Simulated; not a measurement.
# TiCo2: tests of the settings, part 2 of 4

This session on TiCo2 sets out to test the mixing preconditioner.

DFT r2SCAN, scalar-relativistic, plane waves, PAW. The steps go on from the part before.

## 4. Mixing preconditioner set to kerker

input.yaml reads:

```yaml
crystal:
  lattice:
    - [0.0, 3.352, 3.352]
    - [3.352, 0.0, 3.352]
    - [3.352, 3.352, 0.0]
  atoms:
    - { symbol: Ti, position: [0.5, 0.5, 0.5], spin: -0.73 }
    - { symbol: Ti, position: [0.75, 0.75, 0.75], spin: -0.73 }
    - { symbol: Co, position: [0.125, 0.125, 0.125], spin: 1.71 }
    - { symbol: Co, position: [0.625, 0.125, 0.125], spin: 1.71 }
    - { symbol: Co, position: [0.125, 0.125, 0.625], spin: 1.71 }
    - { symbol: Co, position: [0.125, 0.625, 0.125], spin: 1.71 }
basis:
  ecutwfc: 500
kpoints:
  mp_grid: { grid: [10, 10, 10] }
hamiltonian:
  xc: r2scan
scf:
  occupations: { method: gaussian, width: 0.1 }
  mixing: { preconditioner: kerker }
  max_iter: 120
  lower_state_search: "off"
  initial_density: { chi_scale: 0, normalization: atom }
output:
  forces: true
  stress: true
  eigenvalues: true
  populations: true
magnetization:
  spin_polarized: true
```

Launch:

```bash
$ dft run input.yaml --threads 1 --pin off --max-ram 2560MiB --backend cpu --events-out ev --progress --plain --runs-dir out
```

The program printed:

```text
Warning: RAYON_NUM_THREADS=1 ignored (pool sized by the plan → 1); use --threads N
Engine: dft, x86_64-unknown-linux-gnu
Pseudopotentials: kind: paw
Pseudopotential: Ti, paw, valence charge 12, recommended cutoff 500 eV (meta_gga), Ti.paw
Pseudopotential: Co, paw, valence charge 17, recommended cutoff 500 eV (meta_gga), Co.paw
Functional definition: r2SCAN
  parameter k0 = 0.174
  parameter k1 = 0.065
  parameter a1 = 4.9479
  exchange = r2scan_x(k0 = k0, k1 = k1, a1 = a1)
  correlation = r2scan_c
Crystal: 6 atoms, lattice volume = 75.326 Å³
Basis set: ecut = 500 eV, 1917 PW (Γ), exchange–correlation on 144×144×144 points (64 copies of the dense FFT grid, shifted against one another)
Bands: 61, of which v1, the nominal top of the filled ones, is band 46 counted from 1 (45 counted from 0)
Symmetry: 48 space group operations
Space group: Fd-3m (ITA 227), of the structure as read, at distance tolerance 4.2e-5 Å
Magnetic group: BNS 227.128 (UNI 1630), of the structure as read, at distance tolerance 4.2e-5 Å
k-points: 47 of 1000
Non-local potential: Ti, projectors of the file, l = 0: 3, l = 1: 2, l = 2: 3, l = 3: 1
Non-local potential: Co, projectors of the file, l = 0: 3, l = 1: 2, l = 2: 3, l = 3: 1
PAW form: soft (Blöchl's): semilocal exchange-correlation on the pseudo side does not see the compensation charge
PAW frozen core: Ti, regenerated for the run's functional (the file was generated under x = pbe(κ = 0.804, μ = 0.2195149727645171), c = pbe(β = 0.06672455060314922))
PAW frozen core: Co, regenerated for the run's functional (the file was generated under x = pbe(κ = 0.804, μ = 0.2195149727645171), c = pbe(β = 0.06672455060314922))
PAW one-centre angular grid: Ti, 590 points (default); XC on 160 Gauss nodes
PAW one-centre angular grid: Co, 590 points (default); XC on 160 Gauss nodes
Initial density: superposition of atomic densities (neutral atoms: chi_scale 0, normalization atom)
Starting moments: Σ|m| = 8.3 μB on 6 of 6 sites
Initial wavefunctions: pseudopotential atomic-orbital guess
Functional: x = r2scan, c = r2scan; τ floored in thin density (d = 2e-4 eV/Å³)
spin=Collinear: Kerker preconditioning applied to the charge; magnetization (m = ρ↑ − ρ↓) channel mixes plain (no charge-response kernel on spin).
SCF iter   1: F=-25504.224457 eV  HF=-25539.401296 eV  |F-HF|=3.52e1  |Δ(HF+E_count)|=         —  Δρ=1.46e-1 (↑4.22e-2 ↓1.46e-1)  dr2=3.96e1  dr2_τ=4.32e-1  dr2_m=2.65e0  M=2.881 μB ∫|m|=4.669 μB  β_m=0.30  ethr=3.10e-3  ⟨swp⟩=4.8  Hψ=17207  notcnv=0  defer=37
SCF iter   2: F=-25531.714300 eV  HF=-25536.582365 eV  |F-HF|=4.87e0  |Δ(HF+E_count)|=    2.82e0  Δρ=7.34e-2 (↑5.82e-2 ↓7.34e-2)  dr2=6.60e0  dr2_τ=9.65e-2  dr2_m=1.46e-1  M=4.073 μB ∫|m|=6.819 μB  β_m=1.00  ethr=3.10e-3  ⟨swp⟩=3.0  Hψ=10807  notcnv=0  defer=727  κ⁻¹=1.0e0(r=1)
SCF iter   3: F=-25532.965920 eV  HF=-25536.441309 eV  |F-HF|=3.48e0  |Δ(HF+E_count)|=   1.41e-1  Δρ=3.06e-2 (↑1.95e-2 ↓3.06e-2)  dr2=4.24e0  dr2_τ=5.96e-2  dr2_m=7.28e-2  M=3.475 μB ∫|m|=6.513 μB  β_m=0.30  ethr=3.10e-3  ⟨swp⟩=2.4  Hψ=8689  notcnv=0  defer=679  κ⁻¹=8.1e-3(r=2)
SCF iter   4: F=-25532.737131 eV  HF=-25536.280317 eV  |F-HF|=3.54e0  |Δ(HF+E_count)|=   1.61e-1  Δρ=5.74e-2 (↑1.67e-2 ↓5.74e-2)  dr2=4.28e0  dr2_τ=6.72e-2  dr2_m=3.57e-1  M=3.943 μB ∫|m|=7.893 μB  β_m=1.00  ethr=3.10e-3  ⟨swp⟩=3.1  Hψ=10027  notcnv=0  defer=618  κ⁻¹=8.6e-5(r=3)
SCF iter   5: F=-25531.697908 eV  HF=-25536.500069 eV  |F-HF|=4.80e0  |Δ(HF+E_count)|=   2.20e-1  Δρ=5.50e-2 (↑1.46e-2 ↓5.50e-2)  dr2=5.38e0  dr2_τ=4.99e-2  dr2_m=3.71e-1  M=3.375 μB ∫|m|=6.876 μB  β_m=0.30  ethr=3.10e-3  ⟨swp⟩=3.2  Hψ=10193  notcnv=0  defer=618  κ⁻¹=6.4e-5(r=4)
SCF iter   6: F=-25536.255384 eV  HF=-25536.152854 eV  |F-HF|=1.03e-1  |Δ(HF+E_count)|=   3.47e-1  Δρ=4.92e-3 (↑4.92e-3 ↓2.61e-3)  dr2=1.19e-2  dr2_τ=2.20e-2  dr2_m=4.20e-3  M=3.692 μB ∫|m|=7.668 μB  β_m=1.00  ethr=3.10e-3  ⟨swp⟩=2.1  Hψ=7725  notcnv=0  defer=628  κ⁻¹=5.0e-6(r=5)
SCF iter   7: F=-25536.190239 eV  HF=-25536.232677 eV  |F-HF|=4.24e-2  |Δ(HF+E_count)|=   7.98e-2  Δρ=1.16e-2 (↑2.25e-3 ↓1.16e-2)  dr2=1.15e-1  dr2_τ=8.03e-4  dr2_m=2.57e-2  M=3.764 μB ∫|m|=7.966 μB  β_m=1.00  ethr=1.29e-5  ⟨swp⟩=2.0  Hψ=10694  notcnv=0  defer=649  κ⁻¹=1.6e-6(r=6)
SCF iter   8: F=-25536.207943 eV  HF=-25536.249171 eV  |F-HF|=4.12e-2  |Δ(HF+E_count)|=   1.65e-2  Δρ=8.83e-3 (↑2.59e-3 ↓8.83e-3)  dr2=1.07e-1  dr2_τ=8.36e-4  dr2_m=8.39e-3  M=3.809 μB ∫|m|=8.130 μB  β_m=1.00  ethr=1.29e-5  ⟨swp⟩=2.0  Hψ=7324  notcnv=0  defer=632  κ⁻¹=1.0e-7(r=7)
SCF iter   9: F=-25536.110789 eV  HF=-25536.276507 eV  |F-HF|=1.66e-1  |Δ(HF+E_count)|=   2.73e-2  Δρ=1.17e-2 (↑4.41e-3 ↓1.17e-2)  dr2=2.32e-1  dr2_τ=1.21e-3  dr2_m=1.06e-2  M=3.874 μB ∫|m|=8.307 μB  β_m=1.00  ethr=1.29e-5  ⟨swp⟩=2.0  Hψ=6703  notcnv=0  defer=632  κ⁻¹=1.9e-8(r=8)
SCF iter  10: F=-25536.304037 eV  HF=-25536.279200 eV  |F-HF|=2.48e-2  |Δ(HF+E_count)|=   2.69e-3  Δρ=2.39e-3 (↑2.39e-3 ↓2.25e-3)  dr2=1.17e-2  dr2_τ=9.12e-4  dr2_m=4.43e-4  M=3.867 μB ∫|m|=8.282 μB  β_m=0.30  ethr=1.29e-5  ⟨swp⟩=2.0  Hψ=8076  notcnv=0  defer=632  κ⁻¹=1.0e-8(r=8)
SCF iter  11: F=-25536.283464 eV  HF=-25536.298583 eV  |F-HF|=1.51e-2  |Δ(HF+E_count)|=   1.94e-2  Δρ=5.49e-3 (↑2.16e-3 ↓5.49e-3)  dr2=4.23e-2  dr2_τ=2.47e-4  dr2_m=2.89e-3  M=3.914 μB ∫|m|=8.363 μB  β_m=1.00  ethr=1.28e-5  ⟨swp⟩=1.5  Hψ=6106  notcnv=0  defer=619  κ⁻¹=8.8e-9(r=8)
SCF iter  12: F=-25536.293961 eV  HF=-25536.307281 eV  |F-HF|=1.33e-2  |Δ(HF+E_count)|=   8.70e-3  Δρ=4.77e-3 (↑2.17e-3 ↓4.77e-3)  dr2=3.63e-2  dr2_τ=2.90e-4  dr2_m=1.55e-3  M=3.947 μB ∫|m|=8.415 μB  β_m=1.00  ethr=1.28e-5  ⟨swp⟩=1.9  Hψ=6210  notcnv=0  defer=619  κ⁻¹=6.4e-9(r=8)
SCF iter  13: F=-25536.278797 eV  HF=-25536.315392 eV  |F-HF|=3.66e-2  |Δ(HF+E_count)|=   8.11e-3  Δρ=5.85e-3 (↑2.87e-3 ↓5.85e-3)  dr2=5.92e-2  dr2_τ=3.49e-4  dr2_m=1.90e-3  M=3.985 μB ∫|m|=8.477 μB  β_m=1.00  ethr=1.28e-5  ⟨swp⟩=1.5  Hψ=6030  notcnv=0  defer=594  κ⁻¹=1.9e-8(r=8)
SCF iter  14: F=-25536.172838 eV  HF=-25536.327873 eV  |F-HF|=1.55e-1  |Δ(HF+E_count)|=   1.25e-2  Δρ=9.90e-3 (↑5.05e-3 ↓9.90e-3)  dr2=1.89e-1  dr2_τ=9.34e-4  dr2_m=4.63e-3  M=4.040 μB ∫|m|=8.586 μB  β_m=1.00  ethr=1.28e-5  ⟨swp⟩=1.9  Hψ=6439  notcnv=0  defer=586  κ⁻¹=1.4e-7(r=8)
SCF iter  15: F=-25536.232231 eV  HF=-25536.327765 eV  |F-HF|=9.55e-2  |Δ(HF+E_count)|=   1.08e-4  Δρ=6.80e-3 (↑5.45e-3 ↓6.80e-3)  dr2=1.21e-1  dr2_τ=1.03e-3  dr2_m=4.41e-4  M=4.060 μB ∫|m|=8.605 μB  β_m=1.20  ethr=1.28e-5  ⟨swp⟩=1.9  Hψ=6563  notcnv=0  defer=568
Mixer restart at iter 15: flushing history
spin-set hold released at iteration 15 (site moments' squared step at or under half its running peak, from the soft ceiling on): the magnetisation degrees of freedom join the quasi-Newton model from the next iteration; the mixer history was flushed
SCF iter  16: F=-25536.279562 eV  HF=-25536.329891 eV  |F-HF|=5.03e-2  |Δ(HF+E_count)|=   2.13e-3  Δρ=8.52e-3 (↑2.45e-3 ↓8.52e-3)  dr2=6.22e-2  dr2_τ=7.09e-4  dr2_m=8.64e-3  M=3.978 μB ∫|m|=8.448 μB  β_m=1.20  ethr=1.28e-5  ⟨swp⟩=2.6  Hψ=10352  notcnv=0  defer=535  κ⁻¹=1.0e0(r=1)
SCF iter  17: F=-25536.335387 eV  HF=-25536.330318 eV  |F-HF|=5.07e-3  |Δ(HF+E_count)|=   4.27e-4  Δρ=1.80e-3 (↑1.40e-3 ↓1.80e-3)  dr2=1.48e-3  dr2_τ=3.96e-5  dr2_m=2.57e-4  M=4.032 μB ∫|m|=8.503 μB  β_m=1.20  ethr=1.28e-5  ⟨swp⟩=2.0  Hψ=8260  notcnv=0  defer=524  κ⁻¹=7.2e-3(r=2)
SCF iter  18: F=-25536.337570 eV  HF=-25536.333066 eV  |F-HF|=4.50e-3  |Δ(HF+E_count)|=   2.75e-3  Δρ=1.61e-3 (↑1.12e-3 ↓1.61e-3)  dr2=1.16e-3  dr2_τ=2.28e-5  dr2_m=1.21e-4  M=4.054 μB ∫|m|=8.498 μB  β_m=1.20  ethr=1.60e-6  ⟨swp⟩=1.6  Hψ=6499  notcnv=0  defer=519  κ⁻¹=2.7e-4(r=3)
SCF iter  19: F=-25536.341968 eV  HF=-25536.338944 eV  |F-HF|=3.02e-3  |Δ(HF+E_count)|=   5.88e-3  Δρ=1.22e-3 (↑8.26e-4 ↓1.22e-3)  dr2=5.89e-4  dr2_τ=1.20e-5  dr2_m=3.60e-5  M=4.092 μB ∫|m|=8.478 μB  β_m=1.20  ethr=1.26e-6  ⟨swp⟩=2.0  Hψ=8515  notcnv=0  defer=519  κ⁻¹=3.4e-5(r=4)
SCF iter  20: F=-25536.346405 eV  HF=-25536.345616 eV  |F-HF|=7.89e-4  |Δ(HF+E_count)|=   6.67e-3  Δρ=8.66e-4 (↑5.07e-4 ↓8.66e-4)  dr2=4.19e-4  dr2_τ=6.17e-6  dr2_m=8.00e-5  M=4.135 μB ∫|m|=8.448 μB  β_m=1.20  ethr=6.40e-7  ⟨swp⟩=2.2  Hψ=10190  notcnv=0  defer=511  κ⁻¹=1.5e-5(r=5)
SCF iter  21: F=-25536.347376 eV  HF=-25536.346902 eV  |F-HF|=4.74e-4  |Δ(HF+E_count)|=   1.29e-3  Δρ=5.58e-4 (↑3.51e-4 ↓5.58e-4)  dr2=1.40e-4  dr2_τ=2.47e-6  dr2_m=2.82e-5  M=4.141 μB ∫|m|=8.435 μB  β_m=1.20  ethr=4.55e-7  ⟨swp⟩=2.0  Hψ=8693  notcnv=0  defer=505  κ⁻¹=1.3e-5(r=6)
SCF iter  22: F=-25536.348002 eV  HF=-25536.347837 eV  |F-HF|=1.65e-4  |Δ(HF+E_count)|=   9.35e-4  Δρ=2.78e-4 (↑2.20e-4 ↓2.78e-4)  dr2=2.87e-5  dr2_τ=8.62e-7  dr2_m=1.63e-5  M=4.142 μB ∫|m|=8.406 μB  β_m=1.20  ethr=1.53e-7  ⟨swp⟩=2.1  Hψ=8986  notcnv=0  defer=502  κ⁻¹=5.2e-6(r=7)
SCF iter  23: F=-25536.348192 eV  HF=-25536.348153 eV  |F-HF|=3.88e-5  |Δ(HF+E_count)|=   3.16e-4  Δρ=1.39e-4 (↑1.39e-4 ↓8.12e-5)  dr2=7.91e-6  dr2_τ=4.41e-7  dr2_m=3.55e-6  M=4.140 μB ∫|m|=8.377 μB  β_m=1.20  ethr=3.12e-8  ⟨swp⟩=2.6  Hψ=9922  notcnv=0  defer=508  κ⁻¹=2.0e-6(r=8)
SCF iter  24: F=-25536.348222 eV  HF=-25536.348206 eV  |F-HF|=1.58e-5  |Δ(HF+E_count)|=   5.37e-5  Δρ=8.22e-5 (↑8.22e-5 ↓6.35e-5)  dr2=1.75e-6  dr2_τ=8.18e-8  dr2_m=3.02e-6  M=4.140 μB ∫|m|=8.361 μB  β_m=1.20  ethr=8.60e-9  ⟨swp⟩=2.4  Hψ=9704  notcnv=0  defer=508  κ⁻¹=7.5e-6(r=8)
SCF iter  25: F=-25536.348227 eV  HF=-25536.348221 eV  |F-HF|=6.33e-6  |Δ(HF+E_count)|=   1.41e-5  Δρ=4.07e-5 (↑3.42e-5 ↓4.07e-5)  dr2=1.38e-6  dr2_τ=2.55e-8  dr2_m=6.25e-7  M=4.138 μB ∫|m|=8.356 μB  β_m=1.20  ethr=1.90e-9  ⟨swp⟩=2.0  Hψ=9595  notcnv=0  defer=508  κ⁻¹=2.0e-4(r=8)
SCF iter  26: F=-25536.348230 eV  HF=-25536.348229 eV  |F-HF|=9.34e-7  |Δ(HF+E_count)|=   8.81e-6  Δρ=4.29e-5 (↑1.75e-5 ↓4.29e-5)  dr2=2.01e-6  dr2_τ=1.56e-8  dr2_m=3.46e-7  M=4.138 μB ∫|m|=8.350 μB  β_m=1.20  ethr=1.50e-9  ⟨swp⟩=2.2  Hψ=9142  notcnv=0  defer=508  κ⁻¹=3.1e-5(r=8)
SCF iter  27: F=-25536.348232 eV  HF=-25536.348232 eV  |F-HF|=2.48e-8  |Δ(HF+E_count)|=   2.47e-6  Δρ=2.20e-5 (↑1.35e-5 ↓2.20e-5)  dr2=6.48e-7  dr2_τ=9.30e-9  dr2_m=1.05e-7  M=4.137 μB ∫|m|=8.347 μB  β_m=1.20  ethr=1.50e-9  ⟨swp⟩=2.0  Hψ=7359  notcnv=0  defer=508  κ⁻¹=5.4e-5(r=8)
SCF iter  28: F=-25536.348233 eV  HF=-25536.348233 eV  |F-HF|=6.40e-9  |Δ(HF+E_count)|=   7.56e-7  Δρ=9.29e-6 (↑9.29e-6 ↓9.06e-6)  dr2=9.13e-8  dr2_τ=2.92e-9  dr2_m=1.14e-9  M=4.138 μB ∫|m|=8.344 μB  ethr=1.09e-10  ⟨swp⟩=9.0  Hψ=26561  notcnv=0
SCF 1 converged in 28 iterations: F = -25536.348233 eV  dr2 = 9.13e-8
this state was not tested for a lower state beside it, because the mixer in use, unlike msr1, does not test its closes by its own steps (another_mixer; see scf.mixing.algorithm and scf.lower_state_search)
SCF converged after 28 iterations
Magnetization: 4.1375 μB (48.0688 up, 43.9312 down)
Absolute magnetization: 8.3456 μB (∫|ρ↑−ρ↓|, with the PAW one-centre terms)
Spin contamination: 1.2117 ħ² per cell (⟨S²⟩ above its minimum at these occupations)
Per-site moments (μB) at R_I (Å): [(-0.6651037721455052, 1.1464742744061027), (-0.665103772145505, 1.1464742744061027), (1.5542584428840491, 0.9777165463466391), (1.5542584428840502, 0.9777165463466391), (1.5542584428840511, 0.9777165463466391), (1.5542584428840498, 0.9777165463466391)]
Free energy (F): -25536.348233 eV
Harris-Foulkes:  -25536.348233 eV  (|F-HF|=6.40e-9)
Internal energy: -25536.327738 eV  (E = F + TS)
E sigma→0 (E₀):  -25536.337985 eV
Entropy (-TS):   -0.020495 eV (-3.416 meV/atom)
Fermi energy:    17.249667 eV
--- Per-component energies (eV) ---
  E_band       = -1452.065315
  E_kinetic    = 2367.434390
  E_local      = -14358.462695  (includes V_loc(G=0)·N_el)
  E_nonlocal   = 1827.353474
  E_hartree    = 6103.010024
  E_xc         = -820.306523
  E_vxc        = -1191.422863  (∫ρ·V_xc dr)
  E_paw        = -8202.780925  (= ΣΔE_a)
  E_vpaw       = -2380.743751  (= ΣTr[D̂ρ^β])
  E_aug_tail   = 0.000334  (compensation charges beyond the density's cutoff)
  E_vtau       = 77.745369  (kinetic-family band-sum trace: ∫τ·v_τ [+ j·A + Jᵃ·Aᵃ] dr)
  E_ewald      = -12450.888079
  E_core_change = -1.687739  (= ΣΔE_core)
  E_smearing   = -0.020495  (= −TS)
  E_closure    = 0.000000  (closes the sum)
  Σ components = -25536.348233   (vs F -25536.348233, Δ=0.00e0)
--- Forces (eV/Å), atoms counted from 1 ---
  atom   1  Ti     0.00000000     0.00000000     0.00000000
  atom   2  Ti     0.00000000     0.00000000     0.00000000
  atom   3  Co     0.00000000    -0.00000000     0.00000000
  atom   4  Co     0.00000000    -0.00000000     0.00000000
  atom   5  Co     0.00000000    -0.00000000    -0.00000000
  atom   6  Co     0.00000000    -0.00000000    -0.00000000
  max |Σ_I F_I| component: 2.60e-18 eV/Å
--- Stress (GPa, compression-positive) ---
       -1.322695      -0.000000       0.000000
       -0.000000      -1.322695       0.000000
       -0.000000       0.000000      -1.322695
  P = ⅓ Tr σ = -1.3227 GPa (-13.227 kbar)
--- Band table (eV; the first three rows and the last of 94) ---
  k-point 0 ↑: bands = ["-83.0242", "-82.9605", "-82.9605", "-82.9605", "-45.0331", "-44.8951", "-44.8951", "-44.8951", "-44.8533", "-44.8533", "-44.7033", "-44.7033", "-44.7033", "-44.5932", "-44.5932", "-44.5932", "-42.0172", "-41.9358", "-17.2486", "-17.2486", "-17.2486", "-17.0674", "-17.0674", "-17.0674", "8.5293", "11.4423", "12.0532", "12.0532", "12.0532", "12.8619", "12.8619", "12.8619", "13.1378", "13.1378", "14.7820", "14.7820", "14.8040", "14.8040", "14.8040", "15.1536", "15.1536", "15.1536", "15.9358", "15.9358", "16.4444", "16.4444", "16.4444", "16.5344", "16.5344", "16.5344", "18.1396", "18.1396", "18.1396", "18.2531", "19.9087", "19.9087", "22.9872", "22.9872", "22.9872", "25.0213", "25.0213"]
  k-point 1 ↑: bands = ["-83.0231", "-82.9616", "-82.9605", "-82.9605", "-45.0262", "-44.8931", "-44.8921", "-44.8921", "-44.8517", "-44.8517", "-44.7066", "-44.7066", "-44.7033", "-44.6025", "-44.5945", "-44.5945", "-42.0156", "-41.9373", "-17.2506", "-17.2506", "-17.2481", "-17.0685", "-17.0654", "-17.0654", "8.6444", "11.4913", "12.0625", "12.0874", "12.0874", "12.8319", "12.8901", "12.8901", "13.1609", "13.1609", "14.6893", "14.6893", "14.7847", "14.7847", "14.8000", "15.0387", "15.0898", "15.0898", "15.8727", "15.8727", "16.3278", "16.3278", "16.4038", "16.4443", "16.8724", "16.8724", "17.4617", "18.1063", "18.1063", "18.8929", "19.8906", "19.8906", "22.3693", "22.8836", "22.8836", "25.0904", "25.0904"]
  k-point 2 ↑: bands = ["-83.0198", "-82.9649", "-82.9605", "-82.9605", "-45.0080", "-44.8859", "-44.8851", "-44.8851", "-44.8456", "-44.8456", "-44.7167", "-44.7167", "-44.7033", "-44.6289", "-44.5977", "-44.5977", "-42.0109", "-41.9415", "-17.2557", "-17.2557", "-17.2475", "-17.0708", "-17.0602", "-17.0602", "8.9804", "11.6146", "12.0966", "12.1837", "12.1837", "12.7502", "12.9636", "12.9636", "13.2405", "13.2405", "14.4356", "14.4356", "14.7254", "14.7444", "14.7444", "14.7897", "14.9516", "14.9516", "15.6002", "15.6002", "15.8070", "16.4441", "16.6293", "16.6293", "17.0757", "17.2082", "17.2082", "18.0218", "18.0218", "19.4680", "19.8551", "19.8551", "21.3766", "22.5474", "22.5474", "24.8222", "24.8222"]
  k-point 46 ↓: bands = ["-80.5232", "-80.5232", "-80.4881", "-80.4881", "-42.7389", "-42.7389", "-42.4878", "-42.4878", "-42.3938", "-42.3938", "-42.3426", "-42.3426", "-42.3381", "-42.3381", "-42.2754", "-42.2754", "-42.2048", "-42.2048", "-18.0610", "-18.0610", "-17.9232", "-17.9232", "-17.7846", "-17.7846", "11.5441", "11.5441", "12.7269", "12.7269", "14.0587", "14.0587", "14.2556", "14.2556", "14.8181", "14.8181", "15.0833", "15.0833", "15.2470", "15.2470", "15.6265", "15.6265", "15.8244", "15.8244", "16.7028", "16.7028", "17.7809", "17.7809", "17.8458", "17.8458", "18.1075", "18.1075", "18.5078", "18.5078", "19.2373", "19.2373", "19.3097", "19.3097", "19.5461", "19.5461", "22.9901", "22.9901", "26.2648"]
--- Löwdin populations: 6 sites ---
  site symbol       q [e]    m [muB]
     0     Ti     11.8268    -0.8272
     1     Ti     11.8268    -0.8272
     2     Co     16.7684     1.5362
     3     Co     16.7684     1.5362
     4     Co     16.7684     1.5362
     5     Co     16.7684     1.5362
  spilling = 0.013833 (of n_electrons = 92.000000)
```

It took 1.9 min on 1 thread of Intel Xeon at 2.70GHz, shared host; peak memory 0.84 GiB.

Read-out: -4256.0563 eV/atom at zero smearing, pressure -1.32 GPa and no gap on the mesh. Site moments in spheres: Ti -0.67 (×2), Co +1.55 (×4) μB; cell moment 4.14 μB. The log warns that the state wasn't tested for a lower one.

(Part 2 of 4 ends here.)
